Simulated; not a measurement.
# ZrO2: further runs on the relaxed cell, part 2 of 4

This session takes ZrO2 and sets out to see whether it has a gap, which orbitals make up the states near it and how charge is shared, get the carriers' masses, compare with the cell as listed and compute the optical spectrum.

DFT PBE, scalar-relativistic, plane waves, PAW. The steps go on from the part before.

## Step 4: Levels beside the edges

input.yaml reads:

```yaml
crystal:
  lattice:
    - [5.3238072212, 0.0, 0.0]
    - [0.0, 5.0978980562, 0.0]
    - [0.0, 0.0, 5.1278543181]
  atoms:
    - { symbol: Zr, position: [0.9693716498, 0.7342334134, 0.7501261717] }
    - { symbol: Zr, position: [0.0306283502, 0.2657665866, 0.2501261717] }
    - { symbol: Zr, position: [0.4693716498, 0.2657665866, 0.7501261717] }
    - { symbol: Zr, position: [0.5306283502, 0.7342334134, 0.2501261717] }
    - { symbol: O, position: [0.6354838248, 0.9349092086, 0.8953258825] }
    - { symbol: O, position: [0.3645161752, 0.0650907914, 0.3953258825] }
    - { symbol: O, position: [0.1354838248, 0.0650907914, 0.8953258825] }
    - { symbol: O, position: [0.8645161752, 0.9349092086, 0.3953258825] }
    - { symbol: O, position: [0.7739610791, 0.4653604344, -0.0014520542] }
    - { symbol: O, position: [0.2260389209, 0.5346395656, 0.4985479458] }
    - { symbol: O, position: [0.2739610791, 0.5346395656, -0.0014520542] }
    - { symbol: O, position: [0.7260389209, 0.4653604344, 0.4985479458] }
basis:
  ecutwfc: 420
kpoints:
  mp_grid: { grid: [4, 6, 6] }
hamiltonian:
  xc: pbe
scf:
  occupations: { method: gaussian, width: 0.02 }
output:
  forces: false
  stress: false
  eigenvalues: true
  eigenstates:
    kpoints:
      - [0.0, 0.0, 0.0]
      - [0.016946205, 0.0, 0.0]
      - [-0.016946205, 0.0, 0.0]
      - [0.0, 0.016227114, 0.0]
      - [0.0, -0.016227114, 0.0]
      - [0.0, 0.0, 0.016322467]
      - [0.0, 0.0, -0.016322467]
      - [0.011982776, 0.011474302, 0.0]
      - [-0.011982776, -0.011474302, 0.0]
      - [0.011982776, 0.0, 0.011541727]
      - [-0.011982776, 0.0, -0.011541727]
      - [0.0, 0.011474302, 0.011541727]
      - [0.0, -0.011474302, -0.011541727]
      - [0.009783896, 0.009368728, 0.009423781]
      - [-0.009783896, -0.009368728, -0.009423781]
      - [0.265625, 0.416667, 0.380208]
      - [0.282571205, 0.416667, 0.380208]
      - [0.248678795, 0.416667, 0.380208]
      - [0.265625, 0.432894114, 0.380208]
      - [0.265625, 0.400439886, 0.380208]
      - [0.265625, 0.416667, 0.396530467]
      - [0.265625, 0.416667, 0.363885533]
      - [0.277607776, 0.428141302, 0.380208]
      - [0.253642224, 0.405192698, 0.380208]
      - [0.277607776, 0.416667, 0.391749727]
      - [0.253642224, 0.416667, 0.368666273]
      - [0.265625, 0.428141302, 0.391749727]
      - [0.265625, 0.405192698, 0.368666273]
      - [0.275408896, 0.426035728, 0.389631781]
      - [0.255841104, 0.407298272, 0.370784219]
    e_range: [-5.351915, 5.351915]
checkpoint:
  read: start.run
  write: ck
  compress: false
  write_wavefunctions: false
  write_every: 100000
```

On the command line:

```
$ dft run input.yaml --threads 2 --pin off --max-ram 5120MiB --backend cpu --events-out ev --progress --plain --runs-dir out
```

Standard output (excerpt; [...] marks lines left out):

```text
Warning: checkpoint.read: basis.xc_grid differs: saved 2, current 1 (points along each axis for each point of the dense box; where the key is left out runs that use forces, runs that use the stress, dielectric runs by a finite field, finite-displacement phonons, runs of [...]
Warning: RAYON_NUM_THREADS=2 ignored (pool sized by the plan → 2); use --threads N
[...]
Pseudopotentials: kind: paw
Pseudopotential: Zr, paw, valence charge 12, recommended cutoff 420 eV (normal), Zr.paw
Pseudopotential: O, paw, valence charge 6, recommended cutoff 420 eV (normal), O.paw
Functional definition: PBE
[...]
Symmetry: 4 space group operations
Space group: Pca21 (ITA 29), of the structure as read, at distance tolerance 5.2e-5 Å
k-points: 48 of 144 (time reversal used)
[...]
SCF iter   1: F=—  HF=-21295.846966 eV  |F-HF|=—  |Δ(HF+E_count)|=         —  Δρ=3.68e-6  dr2=1.25e-8  ethr=6.44e-9  ⟨swp⟩=4.1  Hψ=20456  notcnv=0
[...]
SCF iter   2: F=-21295.846966 eV  HF=-21295.846966 eV  |F-HF|=3.99e-9  |Δ(HF+E_count)|=   6.66e-9  Δρ=1.94e-6  dr2=2.98e-9  ethr=1.30e-11  ⟨swp⟩=5.5  Hψ=7978  notcnv=0
[...]
NSCF: frozen V_eff on 30 k-points
SCF converged after 2 iterations
Free energy (F): -21295.846966 eV
[...]
E sigma→0 (E₀):  -21295.846966 eV
Fermi energy:    12.744383 eV
[...]
--- Band table (eV; the first three rows and the last of 48) ---
[...]
```

Wall time 26 s (2 threads of Intel Xeon Platinum 8259CL at 2.50GHz (Skylake/Cascade Lake), shared host); peak memory 0.6 GiB.

The search puts the valence top at k = (0.000, 0.000, 0.000) and the conduction bottom at (0.266, 0.417, 0.380), 3.85 eV apart.

Effective masses from the curvature, by central differences over 0.02 1/Å, in electron masses along Cartesian directions (n/a: flat, of the wrong sign, or not an extremum):

```tsv
carrier	band	x	y	z	[110]	[101]	[011]	[111]
hole	48	1.01	9.14	2.00	1.88	1.39	3.43	1.89
electron	49	2.35	2.98	1.28	3.09	1.48	1.62	1.77
```

## Step 5: The cell as listed, for comparison

input.yaml reads:

```yaml
crystal:
  lattice:
    - [5.26, 0.0, 0.0]
    - [0.0, 5.068, 0.0]
    - [0.0, 0.0, 5.077]
  atoms:
    - { symbol: Zr, position: [0.97, 0.733, 0.75] }
    - { symbol: Zr, position: [0.03, 0.267, 0.25] }
    - { symbol: Zr, position: [0.47, 0.267, 0.75] }
    - { symbol: Zr, position: [0.53, 0.733, 0.25] }
    - { symbol: O, position: [0.639, 0.932, 0.894] }
    - { symbol: O, position: [0.361, 0.068, 0.394] }
    - { symbol: O, position: [0.139, 0.068, 0.894] }
    - { symbol: O, position: [0.861, 0.932, 0.394] }
    - { symbol: O, position: [0.771, 0.463, 0.0] }
    - { symbol: O, position: [0.229, 0.537, 0.5] }
    - { symbol: O, position: [0.271, 0.537, 0.0] }
    - { symbol: O, position: [0.729, 0.463, 0.5] }
basis:
  ecutwfc: 420
kpoints:
  mp_grid: { grid: [4, 6, 6] }
hamiltonian:
  xc: pbe
scf:
  occupations: { method: gaussian, width: 0.02 }
output:
  forces: true
  stress: true
  eigenvalues: true
  populations: true
```

On the command line:

```
$ dft run input.yaml --threads 2 --pin off --max-ram 5120MiB --backend cpu --events-out ev --progress --plain --runs-dir out
```

Standard output (excerpt; [...] marks lines left out):

```text
[...]
SCF converged after 7 iterations
Free energy (F): -21295.761392 eV
[...]
E sigma→0 (E₀):  -21295.761392 eV
Fermi energy:    13.231333 eV
[...]
--- Forces (eV/Å), atoms counted from 1 ---
  atom   1  Zr    -0.00425369     0.18061725     0.15148796
  atom   2  Zr     0.00425369    -0.18061725     0.15148796
  atom   3  Zr    -0.00425369    -0.18061725     0.15148796
[...]
  P = ⅓ Tr σ = 6.1789 GPa (61.789 kbar)
--- Band table (eV; the first three rows and the last of 48) ---
[...]
--- Löwdin populations: 12 sites ---
  site symbol       q [e]
     0     Zr     10.5579
     1     Zr     10.5579
     2     Zr     10.5579
     3     Zr     10.5579
     4      O      6.6717
     5      O      6.6717
     6      O      6.6717
     7      O      6.6717
     8      O      6.6705
     9      O      6.6705
    10      O      6.6705
    11      O      6.6705
  spilling = 0.004165 (of n_electrons = 96.000000)
```

It took 25 s on 2 threads of Intel Xeon Platinum 8259CL at 2.50GHz (Skylake/Cascade Lake), shared host; peak memory 0.62 GiB.

Site by site:

```tsv
atom	Löwdin electrons
Zr1	10.56
Zr2	10.56
Zr3	10.56
Zr4	10.56
O5	6.67
O6	6.67
O7	6.67
O8	6.67
O9	6.67
O10	6.67
O11	6.67
O12	6.67
```

The Löwdin counts miss 0.40 of the 96 electrons, which the atomic orbitals do not span, so they are no charges.

## Step 6: The same system, input altered

input.yaml: that of step 5 with these lines changed.

```diff
@@ -6,3 +6,3 @@
   atoms:
-    - { symbol: Zr, position: [0.97, 0.733, 0.75] }
+    - { symbol: Zr, position: [0.97, 0.733, 0.75], spin: 2.0 }
     - { symbol: Zr, position: [0.03, 0.267, 0.25] }
@@ -26,6 +26,6 @@
   occupations: { method: gaussian, width: 0.02 }
+  max_iter: 100
 output:
   forces: true
+  eigenvalues: true
   stress: true
-  eigenvalues: true
-  populations: true
```

On the command line:

```
$ dft run input.yaml --threads 2 --pin off --max-ram 5120MiB --backend cpu --events-out ev --progress --plain --runs-dir out
```

Standard output:

```text
Error: inconsistent input (magnetization.spin_polarized): false but per-atom `spin:`, `per_species`, `initial_magnetization`, `magnetic_field`, or `spin_locking` is set
```

Run time: 0.03 s. Hardware: 2 threads of Intel Xeon Platinum 8259CL at 2.50GHz (Skylake/Cascade Lake), shared host; peak memory 0.041 GiB.

## Step 7: Diagnosis

The run ended at the input check. The line that matters: «inconsistent input (magnetization.spin_polarized): false but per-atom `spin:`, `per_species`, `initial_magnetization`, `magnetic_field`, or `spin_locking` is set»

Starting moments are given, but spin polarisation is off.

The cure: switch spin polarisation on, or remove the moments.

## Step 8: Atoms relaxed in the listed cell

input.yaml: that of step 5 with these lines changed.

```diff
@@ -30,2 +30,9 @@
   eigenvalues: true
-  populations: true
+  write_density: true
+  write_potential: true
+  elf: true
+  volumetric_format: npy
+relax:
+  adjacent_minimum: "off"
+  f_tol: 0.01
+  max_steps: 40
```

On the command line:

```
$ dft run input.yaml --threads 2 --pin off --max-ram 5120MiB --backend cpu --events-out ev --progress --plain --runs-dir out
```

Standard output:

```text
[... 83 lines left out ...]
SCF 7 converged in 4 iterations: F = -21295.781063 eV  dr2 = 4.05e-8
relax step   7: F+E_penalty+E_count = -21295.78106276 eV  Δ(F+E_penalty+E_count) = -2.418e-5 eV  max|allowed force component| = 5.844e-4 eV/Å  Δτ_max = 0.0012 Å  (4 SCF iters, accepted)
SCF converged after 4 iterations
Free energy (F): -21295.781063 eV
Harris-Foulkes:  -21295.781063 eV  (|F-HF|=7.89e-9)
Internal energy: -21295.781063 eV  (E = F + TS)
E sigma→0 (E₀):  -21295.781063 eV
Fermi energy:    13.203827 eV
--- Per-component energies (eV) ---
  E_band       = -295.649502
  E_kinetic    = 2752.670696
  E_local      = -4720.654974  (includes V_loc(G=0)·N_el)
  E_nonlocal   = 685.930129
  E_hartree    = 1559.191471
  E_xc         = -1247.901436
  E_vxc        = -1531.329352  (∫ρ·V_xc dr)
  E_paw        = -13076.097156  (= ΣΔE_a)
  E_vpaw       = -600.668134  (= ΣTr[D̂ρ^β])
  E_aug_tail   = 0.019898  (compensation charges beyond the density's cutoff)
  E_ewald      = -7248.939691
  E_smearing   = -0.000000  (= −TS)
  E_closure    = 0.000000  (closes the sum)
  Σ components = -21295.781063   (vs F -21295.781063, Δ=0.00e0)
--- Forces (eV/Å), atoms counted from 1 ---
  atom   1  Zr    -0.00020204     0.00044283    -0.00025930
  atom   2  Zr     0.00020204    -0.00044283    -0.00025930
  atom   3  Zr    -0.00020204    -0.00044283    -0.00025930
  atom   4  Zr     0.00020204     0.00044283    -0.00025930
  atom   5  O     -0.00009823     0.00058443    -0.00013809
  atom   6  O      0.00009823    -0.00058443    -0.00013809
  atom   7  O     -0.00009823    -0.00058443    -0.00013809
  atom   8  O      0.00009823     0.00058443    -0.00013809
  atom   9  O     -0.00029736     0.00041557     0.00039457
  atom  10  O      0.00029736    -0.00041557     0.00039457
  atom  11  O     -0.00029736    -0.00041557     0.00039457
  atom  12  O      0.00029736     0.00041557     0.00039457
  max |Σ_I F_I| component: 1.13e-5 eV/Å
--- Stress (GPa, compression-positive) ---
        5.957320       0.000000       0.000000
        0.000000       5.060969       0.000000
        0.000000       0.000000       5.611722
  P = ⅓ Tr σ = 5.5433 GPa (55.433 kbar)
--- Band table (eV; the first three rows and the last of 48) ---
  k-point 0: bands = ["-36.3254", "-36.2631", "-36.2623", "-36.2584", "-14.9363", "-14.9317", "-14.9146", "-14.5060", "-14.4200", "-14.4010", "-14.3977", "-14.3634", "-14.3425", "-14.2196", "-14.1971", "-14.1868", "-6.4817", "-5.3961", "-5.2201", "-5.1968", "-4.4898", "-4.4806", "-4.3925", "-4.2058", "6.0738", "6.2075", "6.2943", "6.6806", "6.8916", "6.9181", "8.2660", "8.3071", "8.3361", "8.4730", "8.8337", "8.9496", "9.1869", "9.3235", "9.3824", "9.7422", "9.7756", "10.0765", "10.2358", "10.3293", "10.4973", "10.9926", "11.1443", "11.2511", "15.6887", "15.7031", "15.8908", "16.2084", "16.2710", "16.5826", "16.6892", "17.0158", "17.1774", "17.5232", "17.7468", "17.8038"]
  k-point 1: bands = ["-36.3209", "-36.2631", "-36.2629", "-36.2623", "-14.9051", "-14.8939", "-14.8923", "-14.5393", "-14.4313", "-14.4136", "-14.4113", "-14.3621", "-14.3225", "-14.2329", "-14.2308", "-14.2082", "-6.3594", "-5.3768", "-5.2241", "-5.1754", "-4.5690", "-4.4836", "-4.4002", "-4.2567", "6.1973", "6.2133", "6.4075", "6.7460", "6.9502", "7.1886", "8.0775", "8.1677", "8.3223", "8.3980", "8.6652", "9.0019", "9.1548", "9.2120", "9.2369", "9.8116", "9.8887", "10.0578", "10.2525", "10.3233", "10.3672", "10.9486", "11.1009", "11.1780", "15.5170", "15.7084", "15.9020", "16.1907", "16.3400", "16.6407", "16.6916", "16.7999", "17.3394", "17.7175", "17.8158", "17.8272"]
  k-point 2: bands = ["-36.3086", "-36.2752", "-36.2629", "-36.2624", "-14.8291", "-14.8208", "-14.7930", "-14.6297", "-14.5167", "-14.4172", "-14.3989", "-14.3981", "-14.3062", "-14.2898", "-14.2598", "-14.2359", "-6.0308", "-5.3289", "-5.2467", "-5.2404", "-4.6792", "-4.4676", "-4.4203", "-4.3950", "6.2388", "6.4807", "6.9125", "6.9180", "7.1873", "7.6048", "7.6976", "7.7130", "7.9840", "8.4641", "8.5770", "8.8004", "9.0260", "9.2624", "9.2635", "9.4267", "9.5081", "9.9127", "10.2743", "10.4229", "10.6741", "10.9304", "11.0180", "11.0512", "15.2996", "15.6374", "15.7506", "16.0168", "16.5658", "16.7198", "16.7341", "16.7516", "17.6284", "17.8235", "17.8424", "17.8639"]
  k-point 47: bands = ["-36.2772", "-36.2772", "-36.2772", "-36.2772", "-14.9098", "-14.9098", "-14.9098", "-14.9098", "-14.3025", "-14.3025", "-14.3025", "-14.3025", "-14.2539", "-14.2539", "-14.2539", "-14.2539", "-5.5968", "-5.5968", "-5.5968", "-5.5968", "-4.3567", "-4.3567", "-4.3567", "-4.3567", "7.1663", "7.1663", "7.1663", "7.1663", "7.4284", "7.4284", "7.4284", "7.4284", "8.5334", "8.5334", "8.5334", "8.5334", "9.2326", "9.2326", "9.2326", "9.2326", "9.8320", "9.8320", "9.8320", "9.8320", "10.4344", "10.4344", "10.4344", "10.4344", "15.3909", "15.3909", "15.3909", "15.3909", "16.3923", "16.3923", "16.3923", "16.3923", "17.4018", "17.4018", "17.4018", "17.4018"]
--- Relaxed structure (7 steps of the walk, 7 accepted, 0 SCFs on fresh bases) ---
  F+E_penalty+E_count = -21295.78106276 eV   max|allowed force component| = 5.844e-4 eV/Å
  atoms:
    - { symbol: Zr, position: [0.9690407619403113, 0.7329194790286092, 0.7534428632656576] }
    - { symbol: Zr, position: [0.030959238059688532, 0.26708052097139073, 0.25344286326565757] }
    - { symbol: Zr, position: [0.46904076194031147, 0.26708052097139073, 0.7534428632656576] }
    - { symbol: Zr, position: [0.5309592380596884, 0.7329194790286092, 0.25344286326565757] }
    - { symbol: O, position: [0.6314547163814666, 0.9287483973506311, 0.8896112326583754] }
    - { symbol: O, position: [0.3685452836185332, 0.07125160264936889, 0.3896112326583753] }
    - { symbol: O, position: [0.13145471638146666, 0.07125160264936889, 0.8896112326583754] }
    - { symbol: O, position: [0.8685452836185332, 0.9287483973506311, 0.3896112326583753] }
    - { symbol: O, position: [0.7672699528553534, 0.4609699498544464, 0.0009459040759670896] }
    - { symbol: O, position: [0.2327300471446465, 0.5390300501455535, 0.5009459040759671] }
    - { symbol: O, position: [0.26726995285535343, 0.5390300501455535, 0.0009459040759670896] }
    - { symbol: O, position: [0.7327300471446464, 0.4609699498544464, 0.5009459040759671] }
```

It took 2.2 min on 2 threads of Intel Xeon Platinum 8259CL at 2.50GHz (Skylake/Cascade Lake), shared host; peak memory 0.64 GiB.

Density in a lattice plane of the grid's cell (edges 5.26 and 5.08 Å, at 0.071 of the third edge), which holds O.

Values in e/Å³, 12 rows by 12 columns:
```
1.12 5.62 6.19 1.70 0.29 0.19 0.44 0.99 1.00 0.37 0.12 0.19
0.94 4.48 4.93 1.42 0.33 0.34 0.62 0.98 0.89 0.34 0.12 0.18
0.35 0.99 1.09 0.47 0.24 0.42 0.59 0.51 0.36 0.17 0.08 0.11
0.11 0.18 0.19 0.16 0.17 0.30 0.32 0.20 0.12 0.08 0.06 0.07
0.09 0.07 0.09 0.19 0.38 0.41 0.24 0.10 0.06 0.09 0.13 0.13
0.20 0.10 0.17 0.64 2.00 1.81 0.56 0.13 0.08 0.20 0.42 0.42
0.43 0.19 0.31 1.69 6.38 5.66 1.25 0.20 0.12 0.37 0.98 0.99
0.62 0.34 0.35 1.41 5.08 4.52 1.03 0.18 0.11 0.34 0.87 0.98
0.60 0.42 0.25 0.48 1.11 1.00 0.36 0.11 0.07 0.17 0.36 0.51
0.33 0.30 0.18 0.16 0.20 0.18 0.11 0.07 0.06 0.08 0.12 0.20
0.24 0.41 0.37 0.19 0.09 0.07 0.09 0.13 0.13 0.09 0.06 0.10
0.53 1.79 1.95 0.65 0.16 0.10 0.21 0.42 0.43 0.20 0.09 0.13
```
Columns run along the first of these edges and rows up along the second, over one cell in 12 and 12 even steps from the bottom left corner. Atoms in the plane (fractional): O at (0.37, 0.39), O at (0.13, 0.89).

ELF in the same plane.

Values, 12 rows by 12 columns:
```
0.80 0.61 0.52 0.82 0.32 0.08 0.33 0.72 0.79 0.60 0.11 0.27
0.80 0.71 0.66 0.80 0.20 0.12 0.24 0.54 0.74 0.58 0.12 0.25
0.61 0.78 0.77 0.53 0.09 0.20 0.24 0.24 0.42 0.33 0.07 0.13
0.14 0.32 0.29 0.11 0.06 0.12 0.14 0.08 0.09 0.06 0.05 0.05
0.09 0.05 0.07 0.25 0.47 0.37 0.15 0.04 0.03 0.09 0.26 0.25
0.33 0.06 0.25 0.73 0.81 0.82 0.67 0.16 0.05 0.39 0.66 0.65
0.33 0.07 0.34 0.81 0.51 0.59 0.79 0.26 0.09 0.60 0.79 0.72
0.23 0.12 0.23 0.79 0.65 0.71 0.78 0.25 0.09 0.59 0.73 0.54
0.24 0.20 0.10 0.54 0.77 0.78 0.59 0.13 0.06 0.33 0.41 0.24
0.14 0.12 0.06 0.11 0.29 0.32 0.14 0.05 0.05 0.06 0.09 0.08
0.14 0.37 0.46 0.25 0.06 0.05 0.09 0.25 0.27 0.09 0.03 0.04
0.68 0.82 0.81 0.73 0.23 0.06 0.33 0.65 0.67 0.40 0.07 0.16
```
Columns run along the first of these edges and rows up along the second, over one cell in 12 and 12 even steps from the bottom left corner. Atoms in the plane (fractional): O at (0.37, 0.39), O at (0.13, 0.89).

Both are smooth fields of the valence electrons: close to the nuclei they are not physical.

Maxima of ELF outside the ion cores: 0.84 in the shell around O, 0.6 Å from O.

(Part 2 of 4 ends here.)
